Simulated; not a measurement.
# SrAsPt: structure types compared, part 2 of 4

Aim: relax 2 candidate structures of SrAsPt by the same steps and rank them by energy.

DFT PBE, scalar-relativistic, plane waves, PAW. The steps go on from the part before.

### 5 Probe: one point at the start (candidate B)

File input.yaml:

```yaml
crystal:
  lattice:
    - [4.3464825003, 0.0, 0.0]
    - [0.0, 4.3464825003, 0.0]
    - [0.0, 0.0, 7.5707270417]
  atoms:
    - { symbol: Sr, position: [0.0, 0.5, 0.351] }
    - { symbol: Sr, position: [0.5, 0.0, 0.649] }
    - { symbol: As, position: [0.0, 0.0, 0.0] }
    - { symbol: As, position: [0.5, 0.5, 0.0] }
    - { symbol: Pt, position: [0.0, 0.5, 0.727] }
    - { symbol: Pt, position: [0.5, 0.0, 0.273] }
basis:
  ecutwfc: 420
kpoints:
  mp_grid: { grid: [4, 4, 4] }
hamiltonian:
  xc: pbe
scf:
  occupations: { method: gaussian, width: 0.1 }
  lower_state_search: "off"
output:
  forces: true
  stress: true
  eigenvalues: true
```

The run is started by

```console
$ dft run input.yaml --threads 1 --pin off --max-ram 2560MiB --backend cpu --events-out ev --progress --plain --runs-dir out
```

Standard output, cut to the lines that bear on the results:

```text
Warning: RAYON_NUM_THREADS=1 ignored (pool sized by the plan → 1); use --threads N
[...]
Pseudopotentials: kind: paw
Pseudopotential: Sr, paw, valence charge 10, recommended cutoff 420 eV (normal), Sr.paw
Pseudopotential: As, paw, valence charge 15, recommended cutoff 420 eV (normal), As.paw
Pseudopotential: Pt, paw, valence charge 18, recommended cutoff 420 eV (normal), Pt.paw
Functional definition: PBE
[...]
Crystal: 6 atoms, lattice volume = 143.025 Å³
[...]
  atom   3  As     0.00000000     0.00000000    -0.00000000
  atom   4  As     0.00000000     0.00000000     0.00000000
  atom   5  Pt     0.00000000     0.00000000     1.92565284
  atom   6  Pt     0.00000000     0.00000000    -1.92565284
[...]
--- Stress (GPa, compression-positive) ---
       -1.810611       0.000000       0.000000
        0.000000      -1.810611       0.000000
        0.000000       0.000000       2.312475
  P = ⅓ Tr σ = -0.4362 GPa (-4.362 kbar)
--- Band table (eV; the first three rows and the last of 18) ---
[...]
```

It took 10 s on 1 thread of Arm Neoverse V2, shared host; peak memory 0.43 GiB.

The probe gives pressure -0.4 GPa, largest force 1.93 eV/Å, gap on this mesh none (metal). With stress or forces this large, a rough relaxation on a coarse mesh goes ahead of the careful one.

### 6 Rough relaxation on the coarse mesh (candidate B)

input.yaml: that of step 5 with these lines changed.

```diff
@@ -15,3 +15,3 @@
 kpoints:
-  mp_grid: { grid: [4, 4, 4] }
+  mp_grid: { grid: [4, 4, 2] }
 hamiltonian:
@@ -25 +25,6 @@
   eigenvalues: true
+relax:
+  adjacent_minimum: "off"
+  f_tol: 0.04
+  max_steps: 70
+  cell: { stress_tol: 0.4 }
```

The run is started by

```console
$ dft run input.yaml --threads 1 --pin off --max-ram 2560MiB --backend cpu --events-out ev --progress --plain --runs-dir out
```

Standard output:

```text
Warning: RAYON_NUM_THREADS=1 ignored (pool sized by the plan → 1); use --threads N
Engine: dft, aarch64-unknown-linux-gnu
Pseudopotentials: kind: paw
Pseudopotential: Sr, paw, valence charge 10, recommended cutoff 420 eV (normal), Sr.paw
Pseudopotential: As, paw, valence charge 15, recommended cutoff 420 eV (normal), As.paw
Pseudopotential: Pt, paw, valence charge 18, recommended cutoff 420 eV (normal), Pt.paw
Functional definition: PBE
  parameter kappa = 0.804
  parameter beta = 0.06672455060314922
  exchange = pbe_x(kappa = kappa, mu = beta*pi^2/3)
  correlation = pbe_c(beta = beta)
Crystal: 6 atoms, lattice volume = 143.025 Å³
Basis set: ecut = 420 eV, 2785 PW (Γ), exchange–correlation on 60×60×108 points (8 copies of the dense FFT grid, shifted against one another)
Bands: 52, of which v1, the nominal top of the filled ones, is band 43 counted from 1 (42 counted from 0)
Symmetry: 16 space group operations
Space group: P4/nmm (ITA 129), of the structure as read, at distance tolerance 5.2e-5 Å
k-points: 12 of 32
Non-local potential: Sr, projectors of the file, l = 0: 3, l = 1: 2, l = 2: 2
Non-local potential: As, projectors of the file, l = 0: 2, l = 1: 2, l = 2: 3, l = 3: 1
Non-local potential: Pt, projectors of the file, l = 0: 3, l = 1: 2, l = 2: 2, l = 3: 1
PAW form: soft (Blöchl's): semilocal exchange-correlation on the pseudo side does not see the compensation charge
PAW one-centre angular grid: Sr, 110 points (default); XC on 64 Gauss nodes
PAW one-centre angular grid: As, 590 points (default); XC on 64 Gauss nodes
PAW one-centre angular grid: Pt, 590 points (default); XC on 64 Gauss nodes
Initial density: superposition of atomic densities (neutral atoms: chi_scale 0, normalization atom), corrected by the library's trained network
Initial wavefunctions: pseudopotential atomic-orbital guess
Functional: x = pbe(κ = 0.804, μ = 0.2195149727645171), c = pbe(β = 0.06672455060314922)
SCF iter   1: F=—  HF=-41848.933108 eV  |F-HF|=—  |Δ(HF+E_count)|=         —  Δρ=5.00e-3  dr2=2.90e-2  ethr=1.77e-3  ⟨swp⟩=9.2  Hψ=2720  notcnv=0  defer=5
preconditioner: auto → Resta (q_TF=auto, 2.507 Å⁻¹)  ε∞=5.7  [insulator: Δε(μ)=0.199 eV  Ē_g=9.689 eV  σ=0.100 eV  W_gap=0.66  n_scr=38 (ndim 8)  ℏωp=21.1 eV  f_vac=0.000  D(μ)=2.31/eV (n_scr^D=16)  ε∞_Penn≈5.7]
SCF iter   2: F=—  HF=-41848.933683 eV  |F-HF|=—  |Δ(HF+E_count)|=   5.75e-4  Δρ=2.86e-3  dr2=1.24e-2  ethr=3.38e-5  ⟨swp⟩=2.0  Hψ=850  notcnv=0  defer=6
SCF iter   3: F=—  HF=-41848.930758 eV  |F-HF|=—  |Δ(HF+E_count)|=   2.92e-3  Δρ=9.87e-4  dr2=2.65e-3  ethr=1.44e-5  ⟨swp⟩=2.0  Hψ=799  notcnv=0  defer=6
SCF iter   4: F=—  HF=-41848.930340 eV  |F-HF|=—  |Δ(HF+E_count)|=   4.19e-4  Δρ=3.60e-4  dr2=3.56e-4  ethr=3.08e-6  ⟨swp⟩=2.4  Hψ=799  notcnv=0  defer=6
SCF iter   5: F=—  HF=-41848.930285 eV  |F-HF|=—  |Δ(HF+E_count)|=   5.48e-5  Δρ=5.25e-5  dr2=4.31e-6  ethr=4.14e-7  ⟨swp⟩=2.0  Hψ=728  notcnv=0  defer=6
SCF iter   6: F=—  HF=-41848.930280 eV  |F-HF|=—  |Δ(HF+E_count)|=   4.69e-6  Δρ=1.94e-5  dr2=9.47e-7  ethr=5.01e-9  ⟨swp⟩=2.1  Hψ=1020  notcnv=0  defer=6
SCF iter   7: F=-41848.930280 eV  HF=-41848.930280 eV  |F-HF|=1.90e-9  |Δ(HF+E_count)|=   5.34e-7  Δρ=7.79e-6  dr2=9.24e-8  ethr=1.16e-10  ⟨swp⟩=8.5  Hψ=3237  notcnv=0
SCF 1 converged in 7 iterations: F = -41848.930280 eV  dr2 = 9.24e-8
relax step   1: F+E_penalty+E_count = -41848.93027965 eV  Δ(F+E_penalty+E_count) = +0.000e0 eV  max|allowed force component| = 1.934e0 eV/Å  Δτ_max = 0.0000 Å  P = -0.481 GPa  Ω = 143.025 Å³  (7 SCF iters, dr2 threshold 1.00e-7 eV, accepted)
Crystal: 6 atoms, lattice volume = 142.010 Å³
Basis set: ecut = 420 eV, 2753 PW (Γ), exchange–correlation on 60×60×108 points (8 copies of the dense FFT grid, shifted against one another)
Initial density: handed on by an earlier stage of this run
Initial wavefunctions: those handed on with the density
iter 1 solved again at ethr=2.49e-4 eV; its pass at ethr=3.10e-3 eV (dr2=2.14e-1 eV) is discarded
SCF iter   1: F=—  HF=-41849.653131 eV  |F-HF|=—  |Δ(HF+E_count)|=         —  Δρ=1.52e-2  dr2=2.36e-1  ethr=2.49e-4  ⟨swp⟩=1.2  Hψ=3065  notcnv=0
preconditioner: auto → Resta (q_TF=auto, 2.510 Å⁻¹)  ε∞=5.6  [insulator: Δε(μ)=0.155 eV  Ē_g=9.824 eV  σ=0.100 eV  W_gap=0.50  n_scr=38 (ndim 8)  ℏωp=21.1 eV  f_vac=0.000  D(μ)=2.97/eV (n_scr^D=16)  ε∞_Penn≈5.6]
SCF iter   2: F=—  HF=-41849.602682 eV  |F-HF|=—  |Δ(HF+E_count)|=   5.04e-2  Δρ=7.46e-3  dr2=5.15e-2  ethr=2.49e-4  ⟨swp⟩=2.0  Hψ=743  notcnv=0
preconditioner: auto → Kerker (q_TF=auto, 2.510 Å⁻¹)  [metal: Δε(μ)=0.064 eV  Ē_g=9.837 eV  σ=0.100 eV  W_gap=0.32  n_scr=38 (ndim 8)  ℏωp=21.1 eV  f_vac=0.000  D(μ)=2.90/eV (n_scr^D=16)]
SCF iter   3: F=—  HF=-41849.591160 eV  |F-HF|=—  |Δ(HF+E_count)|=   1.15e-2  Δρ=1.93e-3  dr2=1.65e-2  ethr=5.98e-5  ⟨swp⟩=2.0  Hψ=782  notcnv=0
SCF iter   4: F=—  HF=-41849.588560 eV  |F-HF|=—  |Δ(HF+E_count)|=   2.60e-3  Δρ=5.29e-4  dr2=2.41e-3  ethr=1.92e-5  ⟨swp⟩=1.5  Hψ=642  notcnv=0
SCF iter   5: F=—  HF=-41849.588188 eV  |F-HF|=—  |Δ(HF+E_count)|=   3.71e-4  Δρ=1.61e-4  dr2=8.47e-5  ethr=2.80e-6  ⟨swp⟩=2.2  Hψ=788  notcnv=0
SCF iter   6: F=—  HF=-41849.588194 eV  |F-HF|=—  |Δ(HF+E_count)|=   5.39e-6  Δρ=6.37e-5  dr2=1.15e-5  ethr=9.85e-8  ⟨swp⟩=2.0  Hψ=1044  notcnv=0
SCF iter   7: F=—  HF=-41849.588189 eV  |F-HF|=—  |Δ(HF+E_count)|=   5.14e-6  Δρ=3.37e-5  dr2=2.28e-6  ethr=1.34e-8  ⟨swp⟩=2.0  Hψ=1048  notcnv=0
SCF iter   8: F=-41849.588189 eV  HF=-41849.588189 eV  |F-HF|=4.40e-8  |Δ(HF+E_count)|=   8.56e-7  Δρ=1.02e-5  dr2=2.40e-7  ethr=6.98e-10  ⟨swp⟩=8.1  Hψ=2584  notcnv=0
SCF 2 converged in 8 iterations: F = -41849.588189 eV  dr2 = 2.40e-7
relax step   2: F+E_penalty+E_count = -41849.58818942 eV  Δ(F+E_penalty+E_count) = -6.579e-1 eV  max|allowed force component| = 1.230e0 eV/Å  Δτ_max = 0.1949 Å  P = -0.517 GPa  Ω = 142.010 Å³  energy of the carried Pulay correction = +1.414e-4 eV  (8 SCF iters, dr2 threshold 6.00e-7 eV, accepted)
Crystal: 6 atoms, lattice volume = 139.806 Å³
Basis set: ecut = 420 eV, 2721 PW (Γ), exchange–correlation on 60×60×108 points (8 copies of the dense FFT grid, shifted against one another)
iter 1 solved again at ethr=9.52e-4 eV; its pass at ethr=3.10e-3 eV (dr2=8.19e-1 eV) is discarded
SCF iter   1: F=—  HF=-41850.143351 eV  |F-HF|=—  |Δ(HF+E_count)|=         —  Δρ=1.82e-2  dr2=8.21e-1  ethr=9.52e-4  ⟨swp⟩=1.2  Hψ=3399  notcnv=0
preconditioner: auto → Kerker (q_TF=auto, 2.516 Å⁻¹)  [metal: Δε(μ)=0.054 eV  Ē_g=10.035 eV  σ=0.100 eV  W_gap=0.28  n_scr=36 (ndim 8)  ℏωp=21.3 eV  f_vac=0.000  D(μ)=4.60/eV (n_scr^D=36)]
SCF iter   2: F=—  HF=-41850.028612 eV  |F-HF|=—  |Δ(HF+E_count)|=   1.15e-1  Δρ=8.95e-3  dr2=2.22e-1  ethr=9.52e-4  ⟨swp⟩=1.7  Hψ=676  notcnv=0
SCF iter   3: F=—  HF=-41849.988945 eV  |F-HF|=—  |Δ(HF+E_count)|=   3.97e-2  Δρ=1.15e-3  dr2=6.56e-3  ethr=2.58e-4  ⟨swp⟩=2.0  Hψ=841  notcnv=0
SCF iter   4: F=—  HF=-41849.988322 eV  |F-HF|=—  |Δ(HF+E_count)|=   6.23e-4  Δρ=4.01e-4  dr2=7.37e-4  ethr=7.63e-6  ⟨swp⟩=2.0  Hψ=1031  notcnv=0
SCF iter   5: F=—  HF=-41849.988123 eV  |F-HF|=—  |Δ(HF+E_count)|=   1.99e-4  Δρ=2.33e-4  dr2=3.03e-4  ethr=8.57e-7  ⟨swp⟩=2.2  Hψ=931  notcnv=0
SCF iter   6: F=—  HF=-41849.988046 eV  |F-HF|=—  |Δ(HF+E_count)|=   7.73e-5  Δρ=9.49e-5  dr2=2.82e-5  ethr=3.53e-7  ⟨swp⟩=2.0  Hψ=992  notcnv=0
SCF iter   7: F=—  HF=-41849.988045 eV  |F-HF|=—  |Δ(HF+E_count)|=   8.24e-7  Δρ=2.57e-5  dr2=1.66e-6  ethr=3.28e-8  ⟨swp⟩=2.2  Hψ=860  notcnv=0
SCF iter   8: F=-41849.988045 eV  HF=-41849.988045 eV  |F-HF|=5.69e-8  |Δ(HF+E_count)|=   1.90e-7  Δρ=7.89e-6  dr2=2.32e-7  ethr=6.98e-10  ⟨swp⟩=9.4  Hψ=2638  notcnv=0
SCF 3 converged in 8 iterations: F = -41849.988045 eV  dr2 = 2.32e-7
relax step   3: F+E_penalty+E_count = -41849.98804510 eV  Δ(F+E_penalty+E_count) = -3.999e-1 eV  max|allowed force component| = 7.696e-1 eV/Å  Δτ_max = 0.1951 Å  P = +1.203 GPa  Ω = 139.806 Å³  energy of the carried Pulay correction = +4.516e-4 eV  (8 SCF iters, dr2 threshold 6.00e-7 eV, accepted)
[... 14 lines left out ...]
relax step   4: F+E_penalty+E_count = -41850.45356403 eV  Δ(F+E_penalty+E_count) = -4.655e-1 eV  max|allowed force component| = 8.200e-1 eV/Å  Δτ_max = 0.1952 Å  P = +0.725 GPa  Ω = 142.382 Å³  energy of the carried Pulay correction = +8.949e-5 eV  (8 SCF iters, dr2 threshold 6.00e-7 eV, accepted)
[... 13 lines left out ...]
relax step   5: F+E_penalty+E_count = -41850.87011069 eV  Δ(F+E_penalty+E_count) = -4.165e-1 eV  max|allowed force component| = 3.006e-1 eV/Å  Δτ_max = 0.1909 Å  P = +0.959 GPa  Ω = 144.573 Å³  energy of the carried Pulay correction = -2.135e-4 eV  (8 SCF iters, dr2 threshold 6.00e-7 eV, accepted)
[... 12 lines left out ...]
relax step   6: F+E_penalty+E_count = -41850.99100243 eV  Δ(F+E_penalty+E_count) = -1.209e-1 eV  max|allowed force component| = 5.458e-1 eV/Å  Δτ_max = 0.1143 Å  P = +1.248 GPa  Ω = 146.892 Å³  energy of the carried Pulay correction = -5.292e-4 eV  (7 SCF iters, dr2 threshold 6.00e-7 eV, accepted)
[... 11 lines left out ...]
relax step   7: F+E_penalty+E_count = -41851.05175650 eV  Δ(F+E_penalty+E_count) = -6.075e-2 eV  max|allowed force component| = 8.974e-2 eV/Å  Δτ_max = 0.0648 Å  P = -0.835 GPa  Ω = 148.322 Å³  energy of the carried Pulay correction = -7.214e-4 eV  (6 SCF iters, dr2 threshold 6.00e-7 eV, accepted)
[... 11 lines left out ...]
relax step   8: F+E_penalty+E_count = -41851.07539023 eV  Δ(F+E_penalty+E_count) = -2.363e-2 eV  max|allowed force component| = 5.941e-2 eV/Å  Δτ_max = 0.0391 Å  P = +0.184 GPa  Ω = 144.942 Å³  energy of the carried Pulay correction = -2.641e-4 eV  (6 SCF iters, dr2 threshold 6.00e-7 eV, accepted)
[... 11 lines left out ...]
relax step   9: F+E_penalty+E_count = -41851.07733061 eV  Δ(F+E_penalty+E_count) = -1.940e-3 eV  max|allowed force component| = 1.044e-2 eV/Å  Δτ_max = 0.0157 Å  P = +0.105 GPa  Ω = 144.562 Å³  energy of the carried Pulay correction = -2.120e-4 eV  (6 SCF iters, dr2 threshold 2.21e-7 eV, accepted)
Basis set: ecut = 420 eV, 2823 PW (Γ), exchange–correlation on 64×64×90 points (8 copies of the dense FFT grid, shifted against one another)
Initial wavefunctions: pseudopotential atomic-orbital guess (no wavefunctions were taken with the density)
iter 1 solved again at ethr=3.97e-6 eV; its pass at ethr=3.10e-3 eV (dr2=3.42e-3 eV) is discarded
SCF iter   1: F=—  HF=-41851.079127 eV  |F-HF|=—  |Δ(HF+E_count)|=         —  Δρ=2.37e-4  dr2=5.43e-6  ethr=3.97e-6  ⟨swp⟩=3.1  Hψ=4364  notcnv=0
eigensolver tolerance schedule: the retry pair's looser diagonalisation over-reported the residual by 628.59 of it (diagonalisation noise at 4.16 of the residual, at the tolerance the schedule requests for it); recorded, not acted on — ethr = c·dr2/N_el stays at c = 1.0e-1
preconditioner: auto → LDOS  [insulator: Δε(μ)=0.265 eV  Ē_g=10.369 eV  σ=0.100 eV  W_gap=0.63  n_scr=36 (ndim 8)  ℏωp=20.9 eV  f_vac=0.027  D(μ)=2.13/eV (n_scr^D=6)  ε∞_Penn≈5.1  β→1.0]
SCF iter   2: F=—  HF=-41851.079397 eV  |F-HF|=—  |Δ(HF+E_count)|=   2.69e-4  Δρ=2.46e-5  dr2=3.69e-7  ethr=6.31e-9  ⟨swp⟩=2.4  Hψ=1191  notcnv=0
SCF iter   3: F=—  HF=-41851.079397 eV  |F-HF|=—  |Δ(HF+E_count)|=   1.31e-7  Δρ=6.05e-6  dr2=4.55e-8  ethr=4.29e-10  ⟨swp⟩=2.0  Hψ=1144  notcnv=0
SCF iter   4: F=-41851.079397 eV  HF=-41851.079397 eV  |F-HF|=9.82e-10  |Δ(HF+E_count)|=   1.58e-8  Δρ=1.58e-6  dr2=2.03e-9  ethr=4.47e-12  ⟨swp⟩=5.5  Hψ=3060  notcnv=0
SCF 10 converged in 4 iterations: F = -41851.079397 eV  dr2 = 2.03e-9
relax step  10: F+E_penalty+E_count = -41851.07939674 eV  Δ(F+E_penalty+E_count) = -2.066e-3 eV  max|allowed force component| = 1.066e-2 eV/Å  Δτ_max = 0.0000 Å  P = +0.132 GPa  Ω = 144.562 Å³  stress off target by 1.40e-1 GPa  SCF on the basis re-selected at this cell (its energy is not comparable with the rows above)  (4 SCF iters)
basis re-selected at this cell: Δ(F+E_penalty+E_count) = -2.066e-3 eV, ΔP = +0.027 GPa vs the last step (what re-selecting the basis moved, of the pressure what is left beyond the Pulay correction that the steps carried, after the strain that the cell walked since its last selection, with what the two solves' SCF thresholds leave and, on support functions, any second-order correction that the steps lacked; it is no measure of the basis error at this ecutwfc). The dense FFT grid was sized anew with the basis: this SCF ran on 32×32×45 points, the steps before it on 30×30×54, so part of this shift can come from that change (see relax.cell in the input reference). This SCF's stress stands 1.40e-1 GPa from its target on what of the cell is left free (relax.cell.stress_tol is 4.00e-1 GPa) and its largest allowed force component is 1.07e-2 eV/Å (relax.f_tol is 4.00e-2 eV/Å): within both
SCF converged after 4 iterations
Free energy (F): -41851.079397 eV
Harris-Foulkes:  -41851.079397 eV  (|F-HF|=9.82e-10)
Internal energy: -41851.068727 eV  (E = F + TS)
E sigma→0 (E₀):  -41851.074062 eV
Entropy (-TS):   -0.010670 eV (-1.778 meV/atom)
Fermi energy:    12.244168 eV
--- Per-component energies (eV) ---
  E_band       = -1203.680258
  E_kinetic    = 1974.090549
  E_local      = -11503.834023  (includes V_loc(G=0)·N_el)
  E_nonlocal   = -537.500169
  E_hartree    = 5076.034693
  E_xc         = -1030.566762
  E_vxc        = -1090.886131  (∫ρ·V_xc dr)
  E_paw        = -27969.171718  (= ΣΔE_a)
  E_vpaw       = -197.622350  (= ΣTr[D̂ρ^β])
  E_aug_tail   = 0.000417  (compensation charges beyond the density's cutoff)
  E_ewald      = -7860.121714
  E_smearing   = -0.010670  (= −TS)
  E_closure    = -0.000000  (closes the sum)
  Σ components = -41851.079397   (vs F -41851.079397, Δ=0.00e0)
--- Forces (eV/Å), atoms counted from 1 ---
  atom   1  Sr    -0.00000000     0.00000000    -0.01065849
  atom   2  Sr    -0.00000000     0.00000000     0.01065849
  atom   3  As     0.00000000     0.00000000    -0.00000000
  atom   4  As     0.00000000     0.00000000    -0.00000000
  atom   5  Pt     0.00000000     0.00000000    -0.00257734
  atom   6  Pt     0.00000000     0.00000000     0.00257734
  max |Σ_I F_I| component: 5.20e-18 eV/Å
--- Stress (GPa, compression-positive) ---
        0.140271       0.000000       0.000000
        0.000000       0.140271       0.000000
        0.000000       0.000000       0.115038
  P = ⅓ Tr σ = 0.1319 GPa (1.319 kbar)
--- Band table (eV; the first three rows and the last of 12) ---
  k-point 0: bands = ["-86.3445", "-86.3444", "-40.6214", "-40.6214", "-40.6196", "-40.6196", "-40.4786", "-40.4768", "-24.0658", "-24.0629", "-24.0594", "-24.0429", "-24.0192", "-24.0192", "-24.0162", "-24.0162", "-24.0018", "-23.9948", "-23.3219", "-23.2924", "-5.4906", "-5.4273", "-5.4273", "-5.3293", "-5.2901", "-5.2901", "-0.7643", "1.4920", "6.3867", "6.3867", "6.3993", "7.2619", "8.4440", "8.5866", "8.5866", "8.8350", "8.9141", "9.1320", "9.9119", "10.8208", "11.0358", "11.0358", "13.2819", "13.2819", "13.3469", "13.5571", "14.0803", "15.0915", "15.0915", "15.5027", "15.5250", "15.5250"]
  k-point 1: bands = ["-86.3445", "-86.3444", "-40.6214", "-40.6214", "-40.6196", "-40.6196", "-40.4786", "-40.4769", "-24.0658", "-24.0629", "-24.0594", "-24.0429", "-24.0192", "-24.0192", "-24.0162", "-24.0162", "-24.0018", "-23.9948", "-23.3207", "-23.2932", "-5.4387", "-5.4236", "-5.4236", "-5.4182", "-5.2946", "-5.2946", "-0.6886", "1.4973", "6.0924", "6.4246", "6.4246", "7.1956", "8.4706", "8.6243", "8.6243", "8.9752", "9.0987", "9.2398", "10.8604", "10.8768", "10.8768", "11.2463", "12.3989", "12.8077", "12.8627", "12.8627", "14.3731", "15.4157", "15.4157", "15.6127", "15.9721", "16.0431"]
  k-point 2: bands = ["-86.3445", "-86.3445", "-40.6214", "-40.6211", "-40.6201", "-40.6199", "-40.4783", "-40.4770", "-24.0645", "-24.0600", "-24.0600", "-24.0458", "-24.0195", "-24.0188", "-24.0175", "-24.0167", "-24.0008", "-23.9958", "-23.3165", "-23.2957", "-5.4707", "-5.4679", "-5.4063", "-5.3378", "-5.3143", "-5.3093", "-0.4387", "1.1817", "6.3144", "6.5545", "7.0032", "7.2857", "7.7938", "8.4329", "8.9489", "8.9598", "8.9663", "9.2008", "9.8867", "10.4314", "10.8268", "11.1315", "11.4533", "12.7176", "13.2801", "13.5030", "14.6448", "14.8148", "15.2113", "15.2785", "15.9188", "16.2365"]
  k-point 11: bands = ["-86.3445", "-86.3445", "-40.6222", "-40.6222", "-40.6197", "-40.6197", "-40.4775", "-40.4775", "-24.0612", "-24.0612", "-24.0533", "-24.0533", "-24.0216", "-24.0216", "-24.0171", "-24.0171", "-23.9978", "-23.9978", "-23.3029", "-23.3029", "-5.5014", "-5.5014", "-5.3871", "-5.3871", "-5.3363", "-5.3363", "0.7319", "0.7319", "5.3993", "5.3993", "8.0004", "8.0004", "8.8346", "8.8346", "9.0134", "9.0134", "9.2925", "9.2925", "9.3692", "9.3692", "9.5417", "9.5417", "11.5609", "11.5609", "13.5516", "13.5516", "15.0922", "15.0922", "16.4860", "16.4860", "16.8291", "16.8291"]
--- Relaxed structure (9 steps of the walk, 9 accepted, 1 SCFs on fresh bases) ---
  F+E_penalty+E_count = -41851.07939674 eV   max|allowed force component| = 1.066e-2 eV/Å   (the final SCF, on the basis selected at the relaxed cell)
  cell:  # Å, volume = 144.5621 Å³
    - [4.662907753726692, -1.480638373600787e-33, 0.0]
    - [-2.0008626670280903e-34, 4.662907753726692, 0.0]
    - [0.0, 0.0, 6.648763447779049]
  atoms:
    - { symbol: Sr, position: [9.462048683718495e-36, 0.5, 0.33821206145466687] }
    - { symbol: Sr, position: [0.5, -3.122764542721125e-36, 0.661787938545333] }
    - { symbol: As, position: [7.211927350395199e-36, 2.4159956623823906e-36, -6.492176803533632e-19] }
    - { symbol: As, position: [0.5, 0.5, -6.492176803533632e-19] }
    - { symbol: Pt, position: [-8.885094495686882e-36, 0.5, 0.8318444552934611] }
    - { symbol: Pt, position: [0.5, 1.0313056111065148e-36, 0.1681555447065388] }
```

It took 74 s on 1 thread of Arm Neoverse V2, shared host; peak memory 0.43 GiB.

The steps of the relaxation:

```csv
step,E - E(step 1) (eV/cell),largest force component (eV/Å),pressure (GPa),volume (Å³)
1,0.0000,1.9341,-0.48,143.03
2,-0.6579,1.2300,-0.52,142.01
3,-1.0578,0.7696,1.20,139.81
4,-1.5233,0.8200,0.73,142.38
5,-1.9398,0.3006,0.96,144.57
6,-2.0607,0.5458,1.25,146.89
7,-2.1215,0.0897,-0.84,148.32
8,-2.1451,0.0594,0.18,144.94
9,-2.1471,0.0104,0.10,144.56
10,-2.1491,0.0107,0.13,144.56
```

Step 1 is the start. Step 10 repeats the geometry before it on a plane-wave basis chosen anew for that cell, so its energy need not be comparable with the rows above.

|  | before | after | change |
| --- | --- | --- | --- |
| a (Å) | 4.346 | 4.663 | +7.3 % |
| b (Å) | 4.346 | 4.663 | +7.3 % |
| c (Å) | 7.571 | 6.649 | -12.2 % |
| volume (Å³/atom) | 23.84 | 24.09 | +1.1 % |
| shortest distance (Å) | 2.847 | 2.586 | -9.2 % |
| space group (0.01 Å) | P4/nmm | P4/nmm | same |

The run keeps the 16 symmetry operations of the start, so it could not have lowered the symmetry.

(Part 2 of 4 ends here.)
